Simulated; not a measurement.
# ScCuO2: magnetic states, part 3 of 4

The task, for ScCuO2: make a base run at the listed cell, then find which magnetic order is lowest.

DFT PBE, scalar-relativistic, plane waves, PAW for the base; runs at other levels say so in their headings and inputs. Steps at another level of theory say so in their titles or inputs.

## Step 5: Magnetic start: antiferromagnetic, doubled cell, propagation vector (0, 0, 1/2)

The input, input.yaml:

```yaml
crystal:
  lattice:
    - [1.6077489855, 0.9282343096, 5.69633]
    - [-1.6077489855, 0.9282343096, 5.69633]
    - [0.0, -3.7129372382, 11.39266]
  atoms:
    - { symbol: Sc, position: [0.5, 0.5, 0.25] }
    - { symbol: Cu, position: [0.0, 0.0, 0.0], spin: 1.0 }
    - { symbol: O, position: [0.1052, 0.1052, 0.0526] }
    - { symbol: O, position: [0.8948, 0.8948, 0.4474] }
    - { symbol: Sc, position: [0.5, 0.5, 0.75] }
    - { symbol: Cu, position: [0.0, 0.0, 0.5], spin: -1.0 }
    - { symbol: O, position: [0.1052, 0.1052, 0.5526] }
    - { symbol: O, position: [0.8948, 0.8948, 0.9474] }
basis:
  ecutwfc: 420
kpoints:
  mp_grid: { grid: [12, 12, 6] }
hamiltonian:
  xc: pbe
scf:
  occupations: { method: gaussian, width: 0.02 }
output:
  forces: true
  stress: true
  eigenvalues: true
  populations: true
magnetization:
  spin_polarized: true
```

Launch:

```console
$ dft run input.yaml --threads 1 --pin off --max-ram 2560MiB --backend cpu --events-out ev --progress --plain --runs-dir out
```

The log of the run:

```text
Warning: RAYON_NUM_THREADS=1 ignored (pool sized by the plan → 1); use --threads N
basis.fft_grid_basis auto: the FFT boxes are laid along the combinations [[1, -1, 0], [0, 1, 0], [-1, -1, 1]] of the cell's own vectors, 3.215, 5.991 and 5.569 Å long. The dense box has 24×45×40 points. Along the cell's own vectors, as sized, it would have 45×45×81, 3.80 times as many. Of the 4 symmetry operations that the crystal satisfies within crystal.symmetry.tolerance (time reversal apart; of a slab, those that keep its plane) the dense box along the cell's own vectors carries 4, and the one as laid loses 2 of those. basis.fft_grid_basis: typed keeps the cell's own vectors: state it where this run's energies or levels are differenced outside the engine with another run's, or held beside a run that keeps those vectors.
Engine: dft, aarch64-unknown-linux-gnu
Pseudopotentials: kind: paw
Pseudopotential: Sc, paw, valence charge 11, recommended cutoff 420 eV (normal), Sc.paw
Pseudopotential: Cu, paw, valence charge 19, recommended cutoff 420 eV (normal), Cu.paw
Pseudopotential: O, paw, valence charge 6, recommended cutoff 420 eV (normal), O.paw
Functional definition: PBE
  parameter kappa = 0.804
  parameter beta = 0.06672455060314922
  exchange = pbe_x(kappa = kappa, mu = beta*pi^2/3)
  correlation = pbe_c(beta = beta)
Crystal: 8 atoms, lattice volume = 102.012 Å³
Basis set: ecut = 420 eV, 1991 PW (Γ), FFT grids on a1−a2, a2, −a1−a2+a3, exchange–correlation on 48×90×80 points (8 copies of the dense FFT grid, shifted against one another)
Bands: 52, of which v1, the nominal top of the filled ones, is band 42 counted from 1 (41 counted from 0)
Symmetry: 4 space group operations
Space group: C2/m (ITA 12), of the structure as read, at distance tolerance 4.7e-5 Å
Magnetic group: BNS 12.63 (UNI 70), of the structure as read, at distance tolerance 4.7e-5 Å
k-points: 242 of 864
Non-local potential: Sc, projectors of the file, l = 0: 3, l = 1: 2, l = 2: 3, l = 3: 1
Non-local potential: Cu, projectors of the file, l = 0: 3, l = 1: 2, l = 2: 3, l = 3: 1
Non-local potential: O, projectors of the file, l = 0: 2, l = 1: 2, l = 2: 1
PAW form: soft (Blöchl's): semilocal exchange-correlation on the pseudo side does not see the compensation charge
PAW one-centre angular grid: Sc, 590 points (default); XC on 64 Gauss nodes
PAW one-centre angular grid: Cu, 590 points (default); XC on 64 Gauss nodes
PAW one-centre angular grid: O, 110 points (default); XC on 64 Gauss nodes
Initial density: superposition of atomic densities (chi_scale 0.1, normalization cell, long waves kept (reshape's long-wave potential 0.14 eV rms))
Starting moments: Σ|m| = 2 μB on 2 of 8 sites
Starting magnetic order: antiferromagnet; a translation exchanges its spin sublattices: spin-degenerate at every k-point
Initial wavefunctions: pseudopotential atomic-orbital guess
Functional: x = pbe(κ = 0.804, μ = 0.2195149727645171), c = pbe(β = 0.06672455060314922)
iter 1 solved again at ethr=2.03e-3 eV; its pass at ethr=3.10e-3 eV (dr2=1.71e0 eV) is discarded
SCF iter   1: F=—  HF=-19800.174097 eV  |F-HF|=—  |Δ(HF+E_count)|=         —  Δρ=6.48e-2 (↑6.48e-2 ↓6.48e-2)  dr2=1.72e0  dr2_m=3.39e0  M=0.000 μB ∫|m|=0.313 μB  β_m=0.30  ethr=2.03e-3  ⟨swp⟩=1.3  Hψ=51802  notcnv=0
preconditioner: auto → Resta (q_TF=auto, 2.641 Å⁻¹)  ε∞=6.0  [insulator: Δε(μ)=1.586 eV  Ē_g=13.159 eV  σ=0.020 eV  W_gap=1.00  n_scr=32 (ndim 8)  ℏωp=29.4 eV  f_vac=0.000  D(μ)=0.00/eV (n_scr^D=0)  ε∞_Penn≈6.0]
spin=Collinear: Resta preconditioning applied to the charge; magnetization (m = ρ↑ − ρ↓) channel mixes plain (no charge-response kernel on spin).
SCF iter   2: F=—  HF=-19800.313750 eV  |F-HF|=—  |Δ(HF+E_count)|=   1.40e-1  Δρ=4.73e-2 (↑4.73e-2 ↓4.73e-2)  dr2=8.77e-1  dr2_m=1.80e0  M=0.000 μB ∫|m|=0.261 μB  β_m=0.30  ethr=2.03e-3  ⟨swp⟩=2.1  Hψ=17996  notcnv=0  defer=5
SCF iter   3: F=—  HF=-19800.513106 eV  |F-HF|=—  |Δ(HF+E_count)|=   1.99e-1  Δρ=3.34e-2 (↑3.34e-2 ↓3.34e-2)  dr2=1.46e-1  dr2_m=9.96e-1  M=0.000 μB ∫|m|=0.204 μB  β_m=0.30  ethr=1.04e-3  ⟨swp⟩=3.0  Hψ=23827  notcnv=0  defer=501
SCF iter   4: F=—  HF=-19800.613549 eV  |F-HF|=—  |Δ(HF+E_count)|=   1.00e-1  Δρ=2.44e-2 (↑2.44e-2 ↓2.44e-2)  dr2=4.77e-2  dr2_m=5.41e-1  M=0.000 μB ∫|m|=0.167 μB  β_m=0.30  ethr=1.73e-4  ⟨swp⟩=2.0  Hψ=18852  notcnv=0  defer=507
SCF iter   5: F=—  HF=-19800.651103 eV  |F-HF|=—  |Δ(HF+E_count)|=   3.76e-2  Δρ=1.81e-2 (↑1.81e-2 ↓1.81e-2)  dr2=9.53e-3  dr2_m=3.02e-1  M=0.000 μB ∫|m|=0.132 μB  β_m=0.30  ethr=5.68e-5  ⟨swp⟩=2.6  Hψ=19546  notcnv=0  defer=507
SCF iter   6: F=—  HF=-19800.672035 eV  |F-HF|=—  |Δ(HF+E_count)|=   2.09e-2  Δρ=1.35e-2 (↑1.35e-2 ↓1.35e-2)  dr2=1.48e-3  dr2_m=1.69e-1  M=0.000 μB ∫|m|=0.105 μB  β_m=0.30  ethr=1.13e-5  ⟨swp⟩=2.2  Hψ=23924  notcnv=0  defer=502
SCF iter   7: F=—  HF=-19800.681786 eV  |F-HF|=—  |Δ(HF+E_count)|=   9.75e-3  Δρ=1.01e-2 (↑1.01e-2 ↓1.01e-2)  dr2=1.27e-3  dr2_m=9.51e-2  M=0.000 μB ∫|m|=0.084 μB  β_m=0.30  ethr=1.76e-6  ⟨swp⟩=2.2  Hψ=20031  notcnv=0  defer=502
Mixer restart at iter 7: flushing history
spin-set hold released at iteration 7 (site moments contracting): the magnetisation degrees of freedom join the quasi-Newton model from the next iteration; the mixer history was flushed
SCF iter   8: F=—  HF=-19800.687130 eV  |F-HF|=—  |Δ(HF+E_count)|=   5.34e-3  Δρ=7.59e-3 (↑7.59e-3 ↓7.59e-3)  dr2=5.08e-4  dr2_m=5.38e-2  M=0.000 μB ∫|m|=0.067 μB  β_m=0.65  ethr=1.51e-6  ⟨swp⟩=2.0  Hψ=15083  notcnv=0  defer=502
SCF iter   9: F=—  HF=-19800.694960 eV  |F-HF|=—  |Δ(HF+E_count)|=   7.83e-3  Δρ=1.03e-3 (↑1.03e-3 ↓1.03e-3)  dr2=2.56e-3  dr2_m=5.08e-5  M=0.000 μB ∫|m|=0.010 μB  β_m=0.49  ethr=6.05e-7  ⟨swp⟩=2.1  Hψ=23964  notcnv=0  defer=502
SCF iter  10: F=—  HF=-19800.694338 eV  |F-HF|=—  |Δ(HF+E_count)|=   6.23e-4  Δρ=2.61e-4 (↑2.61e-4 ↓2.61e-4)  dr2=7.29e-5  dr2_m=2.91e-5  M=0.000 μB ∫|m|=0.009 μB  β_m=0.64  ethr=6.05e-7  ⟨swp⟩=2.0  Hψ=23936  notcnv=0  defer=502
SCF iter  11: F=—  HF=-19800.694408 eV  |F-HF|=—  |Δ(HF+E_count)|=   6.98e-5  Δρ=1.38e-4 (↑1.38e-4 ↓1.38e-4)  dr2=1.99e-5  dr2_m=9.70e-6  M=0.000 μB ∫|m|=0.005 μB  β_m=0.82  ethr=8.68e-8  ⟨swp⟩=2.0  Hψ=15855  notcnv=0  defer=502
SCF iter  12: F=—  HF=-19800.694823 eV  |F-HF|=—  |Δ(HF+E_count)|=   4.15e-4  Δρ=5.12e-5 (↑5.12e-5 ↓5.12e-5)  dr2=6.31e-6  dr2_m=1.32e-7  M=0.000 μB ∫|m|=0.001 μB  β_m=0.83  ethr=2.37e-8  ⟨swp⟩=2.0  Hψ=17405  notcnv=0  defer=502
SCF iter  13: F=—  HF=-19800.694822 eV  |F-HF|=—  |Δ(HF+E_count)|=   7.32e-7  Δρ=8.57e-6 (↑8.57e-6 ↓8.57e-6)  dr2=2.07e-7  dr2_m=7.14e-9  M=0.000 μB ∫|m|=0.000 μB  β_m=0.92  ethr=7.51e-9  ⟨swp⟩=2.0  Hψ=15453  notcnv=0  defer=502
SCF iter  14: F=—  HF=-19800.694822 eV  |F-HF|=—  |Δ(HF+E_count)|=   7.54e-8  Δρ=3.65e-6 (↑3.65e-6 ↓3.65e-6)  dr2=4.41e-8  dr2_m=1.60e-9  M=0.000 μB ∫|m|=0.000 μB  β_m=0.96  ethr=1.19e-10  ⟨swp⟩=8.5  Hψ=40761  notcnv=0
SCF iter  15: F=—  HF=-19800.694822 eV  |F-HF|=—  |Δ(HF+E_count)|=   9.08e-9  Δρ=1.92e-6 (↑1.92e-6 ↓1.92e-6)  dr2=1.04e-8  dr2_m=8.73e-11  M=0.000 μB ∫|m|=0.000 μB  β_m=0.87  ethr=5.25e-11  ⟨swp⟩=3.1  Hψ=30329  notcnv=0
SCF iter  16: F=—  HF=-19800.694822 eV  |F-HF|=—  |Δ(HF+E_count)|=  7.42e-10  Δρ=8.96e-7 (↑8.96e-7 ↓8.96e-7)  dr2=2.13e-9  dr2_m=1.02e-10  M=0.000 μB ∫|m|=0.000 μB  β_m=0.85  ethr=1.24e-11  ⟨swp⟩=3.0  Hψ=26692  notcnv=0
SCF iter  17: F=-19800.694822 eV  HF=-19800.694822 eV  |F-HF|=4.73e-11  |Δ(HF+E_count)|=  7.64e-11  Δρ=2.00e-7 (↑2.00e-7 ↓2.00e-7)  dr2=1.63e-10  dr2_m=2.55e-12  M=0.000 μB ∫|m|=0.000 μB  ethr=2.53e-12  ⟨swp⟩=2.0  Hψ=23716  notcnv=0
SCF 1 converged in 17 iterations: F = -19800.694822 eV  dr2 = 1.63e-10
WARN: the starting moments were not kept: the SCF closed with an absolute magnetisation of 6.7e-7 μB, where they sum to 2 μB in size (2 sites). That is at most 0.1 of that sum. Measured as dr2_m measures the in/out step, that magnetisation stands 8.7e-14 eV from none, at or under the dr2_threshold of 1.0e-7 eV: it is no larger than a step whose dr2_m would equal this threshold. The system may hold no moment; this SCF shows only that its start led to no more than that. To try another start: raise the starting moments (crystal.atoms[].spin, magnetization.per_species, magnetization.initial_magnetization, or on a non-collinear deck that types none of these the spinor_matrix: blocks that start its atoms; where the total moment is fixed, keep their sum and leave initial_magnetization as it is; typed ones take the place of any that the run laid by itself, positive ones on a crystal's lanthanoids without a Hubbard term where scf.initial_density.shell_occupations: [] is typed) or, if the notice of its spin-set hold's release reads "site moments contracting" or "site moments show no strong build", lengthen the hold (scf.mixing.spin_hold: { on: { confirm: 4 } }). Each may lead to a state that holds a moment. A second SCF, from the converged charge density, with the starting moments and any scf.initial_density.shell_occupations laid on it anew, would have followed, and was not run: the deck does not ask for one (magnetization.retry_lost_moments is false, the default). To let it run, set magnetization.retry_lost_moments: true and run the deck again, where that key's refused combinations let it; where memory then withholds it, that run's warning says so.
SCF converged after 17 iterations
Magnetization: 0.0000 μB (42.0000 up, 42.0000 down)
Absolute magnetization: 0.0000 μB (∫|ρ↑−ρ↓|, with the PAW one-centre terms)
Spin contamination: 0.0000 ħ² per cell (⟨S²⟩ above its minimum at these occupations)
Per-site moments (μB) at R_I (Å): [(8.789662247383936e-18, 0.8798754304778704), (8.436232768569581e-8, 0.7415767210499997), (4.2493723433365896e-8, 0.74157672105), (-4.249372341319902e-8, 0.7415767210499997), (-8.78966048580459e-18, 0.8798754304778705), (-8.436232768569581e-8, 0.7415767210499997), (-4.249372343336592e-8, 0.7415767210499997), (4.249372341319903e-8, 0.7415767210499997)]
Free energy (F): -19800.694822 eV
Harris-Foulkes:  -19800.694822 eV  (|F-HF|=4.73e-11)
Internal energy: -19800.694822 eV  (E = F + TS)
E sigma→0 (E₀):  -19800.694822 eV
Fermi energy:    10.622285 eV
--- Per-component energies (eV) ---
  E_band       = -1258.320462
  E_kinetic    = 1828.004409
  E_local      = -13239.827368  (includes V_loc(G=0)·N_el)
  E_nonlocal   = 1137.818742
  E_hartree    = 5584.204109
  E_xc         = -684.550683
  E_vxc        = -868.141712  (∫ρ·V_xc dr)
  E_paw        = -5872.482651  (= ΣΔE_a)
  E_vpaw       = -1284.593449  (= ΣTr[D̂ρ^β])
  E_aug_tail   = 0.010390  (compensation charges beyond the density's cutoff)
  E_ewald      = -8553.871770
  E_smearing   = -0.000000  (= −TS)
  E_closure    = -0.000000  (closes the sum)
  Σ components = -19800.694822   (vs F -19800.694822, Δ=0.00e0)
--- Forces (eV/Å), atoms counted from 1 ---
  atom   1  Sc     0.00000000     0.00000000    -0.00000000
  atom   2  Cu     0.00000000     0.00000000     0.00000000
  atom   3  O      0.00000000     0.00000001     0.90578882
  atom   4  O      0.00000000    -0.00000001    -0.90578882
  atom   5  Sc     0.00000000    -0.00000000     0.00000000
  atom   6  Cu     0.00000000     0.00000000     0.00000000
  atom   7  O      0.00000000     0.00000001     0.90578882
  atom   8  O      0.00000000    -0.00000001    -0.90578882
  max |Σ_I F_I| component: 2.22e-16 eV/Å
--- Stress (GPa, compression-positive) ---
        1.297343       0.000000       0.000000
        0.000000       1.297343      -0.000000
        0.000000      -0.000000       5.937607
  P = ⅓ Tr σ = 2.8441 GPa (28.441 kbar)
--- Band table (eV; the first three rows and the last of 484) ---
  k-point 0 ↑: bands = ["-101.6885", "-101.6883", "-59.2948", "-59.2944", "-58.9773", "-58.9744", "-58.9734", "-58.9734", "-39.3697", "-39.3088", "-18.3938", "-18.1426", "-17.9714", "-17.8993", "-17.7962", "-17.7962", "-9.2001", "-8.5016", "-8.1556", "-7.9775", "2.8331", "4.0764", "4.1309", "5.0994", "5.0994", "5.3472", "5.6754", "5.8203", "6.0300", "6.3082", "6.6867", "7.3201", "7.3201", "7.7673", "8.2494", "8.2494", "8.6461", "8.6461", "8.6851", "8.9735", "9.0766", "9.5708", "11.6738", "12.1259", "12.8041", "12.8041", "13.1958", "13.6884", "13.9296", "14.2866", "15.4217", "15.6810"]
  k-point 1 ↑: bands = ["-101.6885", "-101.6883", "-59.2948", "-59.2945", "-58.9771", "-58.9744", "-58.9736", "-58.9734", "-39.3656", "-39.3129", "-18.3568", "-18.1318", "-17.9829", "-17.8925", "-17.8389", "-17.8032", "-9.1351", "-8.4915", "-8.2001", "-8.0064", "2.9130", "3.9909", "4.2340", "4.9660", "5.1366", "5.1821", "5.7096", "5.9383", "6.1691", "6.4177", "6.5640", "7.2264", "7.3213", "7.7759", "8.2388", "8.2805", "8.6551", "8.6630", "8.6737", "8.9470", "9.0431", "9.2606", "11.9301", "12.2281", "12.7777", "12.9005", "13.2677", "13.6931", "13.8763", "13.9441", "15.3114", "15.4485"]
  k-point 2 ↑: bands = ["-101.6884", "-101.6883", "-59.2947", "-59.2945", "-58.9763", "-58.9744", "-58.9742", "-58.9736", "-39.3545", "-39.3241", "-18.2542", "-18.1031", "-18.0137", "-17.9523", "-17.8737", "-17.8222", "-8.9601", "-8.5364", "-8.2491", "-8.0843", "3.1355", "3.7633", "4.4277", "4.7352", "5.1800", "5.2391", "5.5463", "6.1148", "6.2955", "6.4146", "6.5846", "6.9926", "7.4542", "7.7790", "8.2249", "8.3604", "8.5743", "8.6629", "8.7240", "8.7470", "8.9319", "8.9565", "12.3056", "12.4793", "12.7125", "13.1481", "13.3427", "13.5050", "13.6929", "13.7129", "15.1313", "15.1423"]
  k-point 241 ↓: bands = ["-101.6884", "-101.6884", "-59.2946", "-59.2946", "-58.9754", "-58.9754", "-58.9739", "-58.9739", "-39.3394", "-39.3394", "-18.1141", "-18.1141", "-18.0511", "-18.0511", "-17.8480", "-17.8480", "-8.6291", "-8.6291", "-8.3013", "-8.3013", "3.7502", "3.7502", "4.7468", "4.7468", "5.4188", "5.4188", "5.5114", "5.5114", "5.9945", "5.9945", "6.4354", "6.4354", "7.7097", "7.7097", "8.3438", "8.3438", "8.4638", "8.4639", "8.9186", "8.9186", "9.0502", "9.0502", "12.1781", "12.1781", "13.1422", "13.1422", "13.4145", "13.4145", "13.4579", "13.4579", "15.6064", "15.6064"]
--- Löwdin populations: 8 sites ---
  site symbol       q [e]    m [muB]
     0     Sc      9.8592    -0.0000
     1     Cu     18.3935    -0.0000
     2      O      6.8039     0.0000
     3      O      6.8039    -0.0000
     4     Sc      9.8592    -0.0000
     5     Cu     18.3935     0.0000
     6      O      6.8039    -0.0000
     7      O      6.8039     0.0000
  spilling = 0.003320 (of n_electrons = 84.000000)
```

Run time: 2.1 min. Hardware: 1 thread of Arm Neoverse V2, shared host; peak memory 1.5 GiB.

This run gives -2475.0869 eV/atom at zero smearing, pressure 2.84 GPa, largest force 0.906 eV/Å and a gap of 2.10 eV on the mesh. The moments have vanished. The log warns that the starting moments were lost.

## Step 6: Which state is lowest

All runs keep the base geometry. A propagation vector, in units of the reciprocal vectors, doubles the cell. Energies are extrapolated to zero smearing. Site moments are spin moments in atom-centred spheres that scale with the neighbour distance.

```tsv
start	ends	energy above the lowest (meV/atom)	site moments (μB)	gap on the mesh (eV)	pressure (GPa)	CPU time
no spin	non-magnetic (imposed)	0.00	none	2.10	2.8	11 s
large parallel starting moments	non-magnetic	0.00	none over 0.05	2.10	2.8	45 s
antiferromagnetic, doubled cell, propagation vector (0, 0, 1/2)	non-magnetic	0.00	none over 0.05	2.10	2.8	2.1 min
```

(Continued in part 4 of 4.)
